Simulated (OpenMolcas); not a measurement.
# Pt⁴⁺ among point charges: CASSCF and CASPT2 levels and susceptibility, part 2 of 2

How does a field of 6 point charges split the states of Pt⁴⁺, and what χT follows?

OpenMolcas 26.06; ANO-RCC-VDZP, DKH2, active space 6 electrons in 5 orbitals (5d), orbitals: per spin and parity. Surroundings: 6 point charges of -0.85 e arranged as a trigonal prism (D3h), 2 Å from the ion, with a polar angle of 57.0° against the regular 49.1°. Earlier steps stand in the parts before.

## Step 7: CASPT2: IPEA 0.25, imaginary shift 0.1 (closed shells correlated: 4f 5s 5p)

Input file a.inp:

```
>>> COPY JOB001 $Project.JobIph
&CASPT2
Multistate=5 1 2 3 4 5
NoMult
Frozen=23
IPEA=0.25
Imaginary=0.1
MaxIter=60
WThr=0.0 0.3 0.05
PrWF=0.5
NoMix
>>> COPY JOB002 $Project.JobIph
&CASPT2
Multistate=45 1 2 3 4 5 6 7 8 9 10 11 12 13 14 15 16 17 18 19 20 21 22
23 24 25 26 27 28 29 30 31 32 33 34 35 36 37 38 39 40 41 42 43 44 45
NoMult
Frozen=23
IPEA=0.25
Imaginary=0.1
MaxIter=60
WThr=0.0 0.3 0.05
PrWF=0.5
NoMix
>>> COPY JOB003 $Project.JobIph
&CASPT2
Multistate=50 1 2 3 4 5 6 7 8 9 10 11 12 13 14 15 16 17 18 19 20 21 22
23 24 25 26 27 28 29 30 31 32 33 34 35 36 37 38 39 40 41 42 43 44 45 46
47 48 49 50
NoMult
Frozen=23
IPEA=0.25
Imaginary=0.1
MaxIter=60
WThr=0.0 0.3 0.05
PrWF=0.5
NoMix
```

Standard output:

```text
Orbital specifications:
      -----------------------

      Symmetry species                           1
                                                 a
      Frozen orbitals                           23
      Inactive orbitals                         11
      Active orbitals                            5
      Secondary orbitals                        20
      Deleted orbitals                           0
      Number of basis functions                 59
Type of calculation                        SS-CASPT2
      Fock operator                              state-specific
      IPEA shift                                 0.25
      Real shift                                 0.00
      Imaginary shift                            0.10
      The input orbitals will be transformed to quasi-canonical
Reference energy:      -18397.7685854526
      E2 (Non-variational):      -0.2645026274
      Shift correction:          -0.0001032735
      E2 (Variational):          -0.2646059009
      Total energy:          -18398.0331913535
      Residual norm:              0.0000000584
      Reference weight:           0.95367
      Contributions to the CASPT2 correlation energy
      Active & Virtual Only:         -0.0677011134
      One Inactive Excited:          -0.1118902916
      Two Inactive Excited:          -0.0849112224
Reference energy:      -18397.7569015532
      E2 (Non-variational):      -0.2647151823
      Shift correction:          -0.0001083181
      E2 (Variational):          -0.2648235004
      Total energy:          -18398.0217250536
      Residual norm:              0.0000001003
      Reference weight:           0.95335
      Contributions to the CASPT2 correlation energy
      Active & Virtual Only:         -0.0675817810
      One Inactive Excited:          -0.1121134593
      Two Inactive Excited:          -0.0850199420
::    CASPT2 Root  1     Total energy: -18398.03319135
::    CASPT2 Root  2     Total energy: -18398.02172505
::    CASPT2 Root  3     Total energy: -18398.02122764
::    CASPT2 Root  4     Total energy: -18398.01919292
::    CASPT2 Root  5     Total energy: -18398.01919272
Orbital specifications:
      -----------------------

      Symmetry species                           1
                                                 a
      Frozen orbitals                           23
      Inactive orbitals                         11
      Active orbitals                            5
      Secondary orbitals                        20
      Deleted orbitals                           0
      Number of basis functions                 59
Type of calculation                        SS-CASPT2
      Fock operator                              state-specific
      IPEA shift                                 0.25
      Real shift                                 0.00
      Imaginary shift                            0.10
      The input orbitals will be transformed to quasi-canonical
Reference energy:      -18397.6792910744
      E2 (Non-variational):      -0.2670722479
      Shift correction:          -0.0001010170
      E2 (Variational):          -0.2671732650
      Total energy:          -18397.9464643394
      Residual norm:              0.0000006247
      Reference weight:           0.95349
      Contributions to the CASPT2 correlation energy
      Active & Virtual Only:         -0.0669321905
      One Inactive Excited:          -0.1166136751
      Two Inactive Excited:          -0.0835263823
Reference energy:      -18397.6791987235
      E2 (Non-variational):      -0.2670993087
      Shift correction:          -0.0001012149
      E2 (Variational):          -0.2672005236
      Total energy:          -18397.9463992472
      Residual norm:              0.0000006271
      Reference weight:           0.95347
      Contributions to the CASPT2 correlation energy
      Active & Virtual Only:         -0.0669593481
      One Inactive Excited:          -0.1166197700
      Two Inactive Excited:          -0.0835201906
::    CASPT2 Root  1     Total energy: -18397.94646434
::    CASPT2 Root  2     Total energy: -18397.94639925
::    CASPT2 Root  3     Total energy: -18397.94569602
::    CASPT2 Root  4     Total energy: -18397.94567731
::    CASPT2 Root  5     Total energy: -18397.94115700
::    CASPT2 Root  6     Total energy: -18397.94116525
::    CASPT2 Root  7     Total energy: -18397.94128071
::    CASPT2 Root  8     Total energy: -18397.94128167
::    CASPT2 Root  9     Total energy: -18397.93782652
::    CASPT2 Root 10     Total energy: -18397.93608620
::    CASPT2 Root 11     Total energy: -18397.93608613
::    CASPT2 Root 12     Total energy: -18397.94178124
::    CASPT2 Root 13     Total energy: -18397.93458541
::    CASPT2 Root 14     Total energy: -18397.93458754
::    CASPT2 Root 15     Total energy: -18397.93280352
::    CASPT2 Root 16     Total energy: -18397.93290546
::    CASPT2 Root 17     Total energy: -18397.93054482
::    CASPT2 Root 18     Total energy: -18397.93054386
::    CASPT2 Root 19     Total energy: -18397.92748191
::    CASPT2 Root 20     Total energy: -18397.92847601
::    CASPT2 Root 21     Total energy: -18397.92846045
::    CASPT2 Root 22     Total energy: -18397.92289385
::    CASPT2 Root 23     Total energy: -18397.92289324
::    CASPT2 Root 24     Total energy: -18397.92195061
::    CASPT2 Root 25     Total energy: -18397.92195083
::    CASPT2 Root 26     Total energy: -18397.91875427
::    CASPT2 Root 27     Total energy: -18397.91862734
::    CASPT2 Root 28     Total energy: -18397.91871103
::    CASPT2 Root 29     Total energy: -18397.91400986
::    CASPT2 Root 30     Total energy: -18397.91398920
Orbital specifications:
      -----------------------

      Symmetry species                           1
                                                 a
      Frozen orbitals                           23
      Inactive orbitals                         11
      Active orbitals                            5
      Secondary orbitals                        20
      Deleted orbitals                           0
      Number of basis functions                 59
Type of calculation                        SS-CASPT2
      Fock operator                              state-specific
      IPEA shift                                 0.25
      Real shift                                 0.00
      Imaginary shift                            0.10
      The input orbitals will be transformed to quasi-canonical
Reference energy:      -18397.6375959666
      E2 (Non-variational):      -0.2700808930
      Shift correction:          -0.0001055095
      E2 (Variational):          -0.2701864025
      Total energy:          -18397.9077823691
      Residual norm:              0.0000005749
      Reference weight:           0.95236
      Contributions to the CASPT2 correlation energy
      Active & Virtual Only:         -0.0666877935
      One Inactive Excited:          -0.1217867897
      Two Inactive Excited:          -0.0816063098
Reference energy:      -18397.6375943302
      E2 (Non-variational):      -0.2702321216
      Shift correction:          -0.0001056892
      E2 (Variational):          -0.2703378107
      Total energy:          -18397.9079321409
      Residual norm:              0.0000005756
      Reference weight:           0.95231
      Contributions to the CASPT2 correlation energy
      Active & Virtual Only:         -0.0666975762
      One Inactive Excited:          -0.1219281913
      Two Inactive Excited:          -0.0816063541
::    CASPT2 Root  1     Total energy: -18397.90778237
::    CASPT2 Root  2     Total energy: -18397.90793214
::    CASPT2 Root  3     Total energy: -18397.90404722
::    CASPT2 Root  4     Total energy: -18397.90271046
::    CASPT2 Root  5     Total energy: -18397.90271474
::    CASPT2 Root  6     Total energy: -18397.90361095
::    CASPT2 Root  7     Total energy: -18397.90355254
::    CASPT2 Root  8     Total energy: -18397.89791100
::    CASPT2 Root  9     Total energy: -18397.89795735
::    CASPT2 Root 10     Total energy: -18397.89787514
::    CASPT2 Root 11     Total energy: -18397.89788053
::    CASPT2 Root 12     Total energy: -18397.89415199
::    CASPT2 Root 13     Total energy: -18397.89415221
::    CASPT2 Root 14     Total energy: -18397.89934913
::    CASPT2 Root 15     Total energy: -18397.89899322
::    CASPT2 Root 16     Total energy: -18397.89144255
::    CASPT2 Root 17     Total energy: -18397.89137690
::    CASPT2 Root 18     Total energy: -18397.89261236
::    CASPT2 Root 19     Total energy: -18397.89037280
::    CASPT2 Root 20     Total energy: -18397.89037291
::    CASPT2 Root 21     Total energy: -18397.87955762
::    CASPT2 Root 22     Total energy: -18397.87956240
::    CASPT2 Root 23     Total energy: -18397.87471549
::    CASPT2 Root 24     Total energy: -18397.87575963
::    CASPT2 Root 25     Total energy: -18397.87372195
::    CASPT2 Root 26     Total energy: -18397.87378177
::    CASPT2 Root 27     Total energy: -18397.86573871
::    CASPT2 Root 28     Total energy: -18397.86573866
::    CASPT2 Root 29     Total energy: -18397.85036254
::    CASPT2 Root 30     Total energy: -18397.85030514
```

Time for this run: 19 s (1 thread of Arm Neoverse V2, shared host).

SS-CASPT2: lowest energy less the reference's lowest, -0.2646 hartree; reference weights 0.944 to 0.954.

States without spin-orbit coupling:

| state | degeneracy | E (cm-1) | free-ion L (%) |
| --- | --- | --- | --- |
| 5A1 | 1 | 0 | D (100) |
| 5E | 2 | 2571 | D (100) |
| 5E | 2 | 3072 | D (100) |
| 3A2 | 1 | 19034 | H (88) |
| 3A1 | 1 | 19049 | H (88) |
| 3E | 2 | 19205 | H (95) |
| 3A2 | 1 | 20062 | P (50) |
| 3E | 2 | 20172 | H (61) |
| 3E | 2 | 20198 | H (90) |
| 3A2 | 1 | 20930 | H (85) |
| 3E | 2 | 21312 | H (100) |
| 3E | 2 | 21641 | H (38) |
| 3E | 2 | 22021 | F (89) |
| 3E | 2 | 22528 | F (81) |
| 3A2 | 1 | 22982 | F (72) |
| 3A1 | 1 | 22986 | F (72) |
| 3A1 | 1 | 23201 | G (97) |
| 3E | 2 | 24208 | G (95) |
| 3E | 2 | 24414 | G (75) |
| 3A2 | 1 | 25116 | F (50) |
| 3E | 2 | 25135 | G (99) |
| 3A1 | 1 | 26157 | G (81) |
| 3A2 | 1 | 26162 | G (82) |
| singlet | 2 | 27508 | I (100) |

With spin-orbit coupling:

```csv
E (cm-1),Degeneracy,Label,2S+1,g
0,1,A1,5,
210,2,E,5,0.00 0.00 3.13
610,2,E,5,0.00 0.00 6.03
1150,1,A1,5,
1150,1,A2,5,
1330,2,E,5,0.00 0.00 11.52
7110,2,E,5,0.00 0.00 6.53
7390,1,A1,5,
7850,2,E,5,0.00 0.00 2.11
8830,2,E,5,0.00 0.00 4.85
9470,2,E,5,0.00 0.00 3.49
9790,1,A1,5,
9790,1,A2,5,
9920,1,A2,5,
12870,2,E,5,0.00 0.00 2.91
12980,1,A1,5,
13290,1,A2,5,
18040,1,A1,3,
18050,1,A2,3,
18200,2,E,3,0.00 0.00 4.38
18890,2,E,3,0.00 0.00 2.35
18980,1,A1,3,
19860,2,E,3,0.00 0.00 8.44
23300,2,E,3,0.00 0.00 8.35
```

Powder χT (cm³ K/mol): 0.07 at 2 K, 0.17 at 5 K, 0.34 at 10 K, 0.68 at 20 K, 1.69 at 50 K, 3.04 at 100 K, 3.78 at 150 K, 4.17 at 200 K, 4.40 at 250 K, 4.56 at 300 K.

## Step 8: The methods side by side

A. CASSCF
B. SS-CASPT2, IPEA 0.25, imaginary shift 0.1 (closed shells correlated: 4f 5s 5p)

| method | ground state | first state of that spin (cm-1) | first gap with spin-orbit (cm-1) | χT at 300 K |
| --- | --- | --- | --- | --- |
| A | 5A1 | 5E 2564 | 182.4 | 4.70 |
| B | 5A1 | 5E 2571 | 209.0 | 4.56 |

## Step 9: What came out

The summary covers parts 1 to 2.

| quantity | value |
| --- | --- |
| method | SS-CASPT2, IPEA 0.25, imaginary shift 0.1 (closed shells correlated: 4f 5s 5p) |
| spin-free ground state | 5A1, 1-fold in its orbital part |
| first state of the same spin within the active space | 5E at 2570 cm⁻¹ |
| lowest level | 1-fold A1 |
| next level | 209.0 cm⁻¹ |
| χT at 300 K | 4.56 cm³ K/mol |
| effective moment at 300 K | 6.04 μB |

Cost by method:

| method | time of its own steps | time with the reference |
| --- | --- | --- |
| A. CASSCF | 22 s | 22 s |
| B. SS-CASPT2, IPEA 0.25, imaginary shift 0.1, +4f 5s 5p | 19 s | 42 s |

Times are of one thread on a shared host.

**Reading.** The spin-free ground state (5A1) comes to 100 % from free-ion D terms and keeps the highest spin of the shell. χT at 300 K is 4.56, against 3.01 cm³ K/mol for the spin alone, so orbital moment adds to it. An active space of the d shell alone favours high spin; real ions in strong fields can be low spin. CASPT2 does not keep the components of a term degenerate, and the means are used. The field of point charges can differ much from that of real complexes. With metal d orbitals alone active, the gaps between spin states are rough; where two lie within a few thousand cm-1, their order is open. This is an electrostatic model: the charges have no orbitals.
